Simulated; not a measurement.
# Ga₂H₆OSi: single points with varied inputs, part 2 of 2

Gaussian basis; the settings change from run to run. Earlier steps stand in the parts before.

**7. PBE-QIDH/aug-cc-pVDZ**

Set apart from the defaults: atoms shaken by 0.15 Å, relativity set to none, high accuracy.

File in.yaml:

```yaml
crystal:
  periodic: [false, false, false]
  atoms:
    - {symbol: O, position_ang: [-1.447181, 1.588094, 0.325268]}
    - {symbol: Ga, position_ang: [-0.690859, 0.059889, 0.063065]}
    - {symbol: Si, position_ang: [1.816298, 0.733234, -0.393884]}
    - {symbol: Ga, position_ang: [-1.617869, -1.693106, 0.401263]}
    - {symbol: H, position_ang: [-1.136028, 2.136853, 0.119783]}
    - {symbol: H, position_ang: [2.752402, 0.007648, 0.967997]}
    - {symbol: H, position_ang: [2.204066, -0.155139, -1.887231]}
    - {symbol: H, position_ang: [2.215821, 1.876140, -0.735716]}
    - {symbol: H, position_ang: [-1.992438, -2.521472, 2.001148]}
    - {symbol: H, position_ang: [-2.431879, -2.515527, -0.835650]}
basis:
  gaussian: {orbitals: aug-cc-pVDZ}
hamiltonian: {xc: {name: PBE-QIDH}, pseudopotentials: {relativity: none}}
accuracy: high
output: {forces: true}
```

Started as:

```sh
dft run in.yaml --threads 4 --pin off --events-out ev --progress --plain --max-ram 10444MiB
```

Output (excerpt; [...] marks lines left out):

```text
Functional definition: PBE-QIDH
  name "PBE-QIDH"
  cite "Brémond, Sancho-García, Pérez-Jiménez & Adamo, J. Chem. Phys. 141, 031101 (2014) doi:10.1063/1.4890314"
  cite "Perdew, Burke & Ernzerhof, Phys. Rev. Lett. 77, 3865 (1996) doi:10.1103/PhysRevLett.77.3865"
[...]
3519 factors; integrals over basis functions are off by at most 4.7e-9 eV
[...]
mean field -114719.46640277 eV, -4215.8626306545 hartree, gradient 3.0e-8 eV, S^2 0.000000; 0 other end points of the search recorded, 0 dependent functions left out
24 core orbitals not correlated: weight in the atoms' cores, before any rotation towards them, 1.000 or more for the frozen orbitals, at most 0.000 for the correlated occupied ones
reference -114719.46640660 eV, -4215.8626307955 hartree; 21, 21 occupied and 131, 131 virtual orbitals, 3519 factors
second order -15.29709002 eV of doubles, -0.00000000 eV of singles
[...]
Atom 0 at    -1.447181     1.588094     0.325268 Å, force   -24.856451   -40.429204    15.634747 eV/Å
Atom 1 at    -0.690859     0.059889     0.063065 Å, force     6.128318     6.200448    -1.370302 eV/Å
Atom 2 at     1.816298     0.733234    -0.393884 Å, force    -1.345671    -9.829371     1.328490 eV/Å
Atom 3 at    -1.617869    -1.693106     0.401263 Å, force    -5.324308    -8.708715     2.199880 eV/Å
Atom 4 at    -1.136028     2.136853     0.119783 Å, force    23.661920    42.032202   -15.447815 eV/Å
Atom 5 at     2.752402     0.007648     0.967997 Å, force    -1.362194     1.292384    -2.309648 eV/Å
Atom 6 at     2.204066    -0.155139    -1.887231 Å, force    -0.429674     1.143103     2.409946 eV/Å
Atom 7 at     2.215821     1.876140    -0.735716 Å, force     2.081661     6.609349    -1.412002 eV/Å
Atom 8 at    -1.992438    -2.521472     2.001148 Å, force     0.669643     1.087865    -2.004713 eV/Å
Atom 9 at    -2.431879    -2.515527    -0.835650 Å, force     0.776756     0.601939     0.971417 eV/Å
Dipole moment:    -0.014231     0.102278    -0.084375 e Å
```

It took 15 s on 4 threads of AMD EPYC 9R45, shared host; peak memory 1.3 GiB.

Largest force 50.648 eV/Å, dipole 0.64 D.

**8. B3LYP/pcseg-2**

Set apart from the defaults: D3(BJ) with three-body dispersion, the search for lower states set to full.

File in.yaml:

```yaml
crystal:
  periodic: [false, false, false]
  atoms:
    - {symbol: O, position_ang: [-1.526127, 1.644266, 0.075618]}
    - {symbol: Ga, position_ang: [-0.462460, 0.188462, 0.048341]}
    - {symbol: Si, position_ang: [1.901335, 0.623274, -0.317472]}
    - {symbol: Ga, position_ang: [-1.764183, -1.881366, 0.402696]}
    - {symbol: H, position_ang: [-1.060718, 2.473102, -0.056283]}
    - {symbol: H, position_ang: [2.709804, 0.116357, 0.827959]}
    - {symbol: H, position_ang: [2.379360, -0.079604, -1.542335]}
    - {symbol: H, position_ang: [2.195714, 2.076027, -0.478667]}
    - {symbol: H, position_ang: [-1.991110, -2.475823, 1.844312]}
    - {symbol: H, position_ang: [-2.381614, -2.684695, -0.804170]}
basis:
  gaussian: {orbitals: pcseg-2}
hamiltonian: {xc: {name: B3LYP}, dispersion: d3bjatm}
scf: {lower_state_search: full}
output: {forces: true}
```

The command is unchanged.

Output (excerpt; [...] marks lines left out):

```text
Functional definition: B3LYP
  name "B3LYP"
  cite "Stephens, Devlin, Chabalowski & Frisch, J. Phys. Chem. 98, 11623 (1994) doi:10.1021/j100096a001"
  cite "Becke, Phys. Rev. A 38, 3098 (1988) doi:10.1103/PhysRevA.38.3098"
  cite "Lee, Yang & Parr, Phys. Rev. B 37, 785 (1988) doi:10.1103/PhysRevB.37.785"
  cite "Vosko, Wilk & Nusair, Can. J. Phys. 58, 1200 (1980) doi:10.1139/p80-159"
[...]
1543 factors; their error is unknown
[...]
mean field -114786.34665396 eV, -4218.3204345528 hartree, gradient 1.6e-5 eV, S^2 0.000000; 0 other end points of the search recorded, 0 dependent functions left out
[...]
reference -114786.34701493 eV, -4218.3204478182 hartree; 45, 45 occupied and 189, 189 virtual orbitals, 1543 factors
Total energy: -114786.70067918 eV, -4218.3334447395 hartree
Atom 0 at    -1.526127     1.644266     0.075618 Å, force    -0.125304     0.207773     0.001986 eV/Å
Atom 1 at    -0.462460     0.188462     0.048341 Å, force     0.123944    -0.223929     0.000427 eV/Å
Atom 2 at     1.901335     0.623274    -0.317472 Å, force     0.196641     0.050285    -0.032481 eV/Å
Atom 3 at    -1.764183    -1.881366     0.402696 Å, force    -0.066957    -0.070574     0.014847 eV/Å
Atom 4 at    -1.060718     2.473102    -0.056283 Å, force    -0.029925     0.058504    -0.001640 eV/Å
Atom 5 at     2.709804     0.116357     0.827959 Å, force    -0.052832     0.027453    -0.065587 eV/Å
Atom 6 at     2.379360    -0.079604    -1.542335 Å, force    -0.034349     0.039261     0.073201 eV/Å
Atom 7 at     2.195714     2.076027    -0.478667 Å, force    -0.020194    -0.087451     0.010101 eV/Å
Atom 8 at    -1.991110    -2.475823     1.844312 Å, force     0.001295    -0.001999    -0.018681 eV/Å
Atom 9 at    -2.381614    -2.684695    -0.804170 Å, force     0.007682     0.000677     0.017827 eV/Å
Dipole moment:     0.223253     0.000233    -0.030710 e Å
```

Run time: 2.1 s. Hardware: 4 threads of AMD EPYC 9R45, shared host; peak memory 0.98 GiB.

Largest force 0.256 eV/Å, dipole 1.08 D.

**9. PBE0-DH/cc-pVTZ**

Options: relativity set to scalar, high accuracy.

Changes to in.yaml since step 8:

```diff
@@ -14,5 +14,5 @@
 basis:
-  gaussian: {orbitals: pcseg-2}
-hamiltonian: {xc: {name: B3LYP}, dispersion: d3bjatm}
-scf: {lower_state_search: full}
+  gaussian: {orbitals: cc-pVTZ}
+hamiltonian: {xc: {name: PBE0-DH}, pseudopotentials: {relativity: scalar}}
+accuracy: high
 output: {forces: true}
```

Launched as before.

Output (excerpt; [...] marks lines left out):

```text
Functional definition: PBE0-DH
  name "PBE0-DH"
  cite "Brémond & Adamo, J. Chem. Phys. 135, 024106 (2011) doi:10.1063/1.3604569"
  cite "Perdew, Burke & Ernzerhof, Phys. Rev. Lett. 77, 3865 (1996) doi:10.1103/PhysRevLett.77.3865"
[...]
4028 factors; integrals over basis functions are off by at most 2.3e-8 eV
[...]
mean field -115587.66345039 eV, -4247.7682836695 hartree, gradient 5.9e-8 eV, S^2 0.000000; 0 other end points of the search recorded, 0 dependent functions left out
24 core orbitals not correlated: weight in the atoms' cores, before any rotation towards them, 1.000 or more for the frozen orbitals, at most 0.000 for the correlated occupied ones
reference -115587.66345298 eV, -4247.7682837647 hartree; 21, 21 occupied and 189, 189 virtual orbitals, 4028 factors
second order -23.84070767 eV of doubles, -0.00000000 eV of singles
[...]
Relativity: scalar
Atom 0 at    -1.526127     1.644266     0.075618 Å, force     0.340052    -0.039636    -0.041393 eV/Å
Atom 1 at    -0.462460     0.188462     0.048341 Å, force    -0.139877     0.036331     0.015417 eV/Å
Atom 2 at     1.901335     0.623274    -0.317472 Å, force    -0.165461    -0.030073     0.024619 eV/Å
Atom 3 at    -1.764183    -1.881366     0.402696 Å, force     0.105417     0.165660    -0.028711 eV/Å
Atom 4 at    -1.060718     2.473102    -0.056283 Å, force    -0.136534    -0.304871     0.042669 eV/Å
Atom 5 at     2.709804     0.116357     0.827959 Å, force    -0.050206     0.025189    -0.059312 eV/Å
Atom 6 at     2.379360    -0.079604    -1.542335 Å, force    -0.033510     0.035978     0.066953 eV/Å
Atom 7 at     2.195714     2.076027    -0.478667 Å, force    -0.025806    -0.083177     0.010542 eV/Å
Atom 8 at    -1.991110    -2.475823     1.844312 Å, force     0.034199     0.087741    -0.137793 eV/Å
Atom 9 at    -2.381614    -2.684695    -0.804170 Å, force     0.071726     0.106857     0.107010 eV/Å
Dipole moment:     0.214195     0.011659    -0.030382 e Å
```

It took 19 s on 4 threads of AMD EPYC 9R45, shared host; peak memory 1.8 GiB.

Largest force 0.345 eV/Å, dipole 1.04 D.

**10. RPA/def2-TZVP**

Options: density fitting with cc-pVTZ-jkfit, correlated electrons set to all.

Changes to in.yaml since step 9:

```diff
@@ -14,5 +14,4 @@
 basis:
-  gaussian: {orbitals: cc-pVTZ}
-hamiltonian: {xc: {name: PBE0-DH}, pseudopotentials: {relativity: scalar}}
-accuracy: high
-output: {forces: true}
+  gaussian: {orbitals: def2-TZVP, fitting: {mean_field: cc-pVTZ-jkfit}}
+hamiltonian: {xc: {name: PBE0}}
+correlation: {method: rpa, electrons: all}
```

Launched as before.

Output:

```text
Functional definition: PBE0
  name "PBE0"
  cite "Adamo & Barone, J. Chem. Phys. 110, 6158 (1999) doi:10.1063/1.478522"
  cite "Perdew, Burke & Ernzerhof, Phys. Rev. Lett. 77, 3865 (1996) doi:10.1103/PhysRevLett.77.3865"
  parent pbe
  parameter a = 0.25
  parameter kappa = 0.804
  parameter beta = 0.06672455060314922
  exchange = (1 - a)*pbe_x(kappa = kappa, mu = beta*pi^2/3) + a*exact_x
  correlation = pbe_c(beta = beta)
794 factors; integrals over basis functions are off by at most 7.0e-1 eV
mean field evaluation 1: about -114754.0573 eV, gradient 6.5e1 eV
mean field evaluation 2: about -114754.0550 eV, gradient 6.5e1 eV
mean field evaluation 4: about -114759.8227 eV, gradient 1.9e1 eV
mean field evaluation 8: about -114760.7137 eV, gradient 1.5e-1 eV
mean field evaluation 16: about -114760.7136 eV, gradient 4.9e-5 eV
mean field -114760.71363980 eV, -4217.3784386570 hartree, gradient 8.4e-6 eV, S^2 0.000000; 0 other end points of the search recorded, 0 dependent functions left out
reference -114663.36653425 eV, -4213.8009985125 hartree; 45, 45 occupied and 155, 155 virtual orbitals, 794 factors
Total energy: -114709.23959899 eV, -4215.4868025476 hartree
```

It took 1.6 s on 4 threads of AMD EPYC 9R45, shared host; peak memory 0.7 GiB.

**11. The runs in one table**

```
               level  charge  multiplicity               geometry  functions  energy (eV)    time
CAM-B3LYP/def2-mTZVP       0             1   scaled, point charge        136  -114778.379   0.7 s
      PBE/def2-TZVPD       0             1                relaxed        245  -114757.997  0.95 s
    PBE0/def2-mTZVPP       0             1                relaxed        153  -114760.661   0.5 s
  wB97X-V/def2-mTZVP       1             2  relaxed, point charge        136  -114757.000   2.8 s
          B97/6-31G*       0             1                relaxed        116  -114756.509   1.3 s
PBE-QIDH/aug-cc-pVDZ       0             1                 shaken        176  -114724.565    15 s
       B3LYP/pcseg-2       0             1                relaxed        234  -114786.701   2.1 s
     PBE0-DH/cc-pVTZ       0             1                relaxed        234  -115590.644    19 s
       RPA/def2-TZVP       0             1                relaxed        200  -114709.240   1.6 s
```

**12. Results**

This closing draws on all 2 parts.

| quantity | value |
| --- | --- |
| runs | 9 |
| quickest | PBE0/def2-mTZVPP, 0.5 s |
| slowest | PBE0-DH/cc-pVTZ, 19 s |
| spread of total energies, same state and geometry | 881.4 eV |
| dipole, same state and geometry | 0.95 to 1.08 D |

PBE0-DH/cc-pVTZ took 38 times as long as PBE0/def2-mTZVPP. The jobs differ in tasks and options as well as level. The totals spread over 881 eV; they can't be compared across methods or bases. Some of these runs are scalar-relativistic and others not, which shifts the totals of all-electron atoms past neon by several eV an atom and more; core potentials, where a basis has them, take the core out of the total altogether. At the PBE0-D4/def2-TZVP geometry and in the same state, the sound runs without point charges leave forces up to 0.63 eV/Å (PBE/def2-TZVPD), against 50.6 eV/Å where the atoms were moved. At that geometry and state the dipole changes by 14 % between the lowest and highest value.
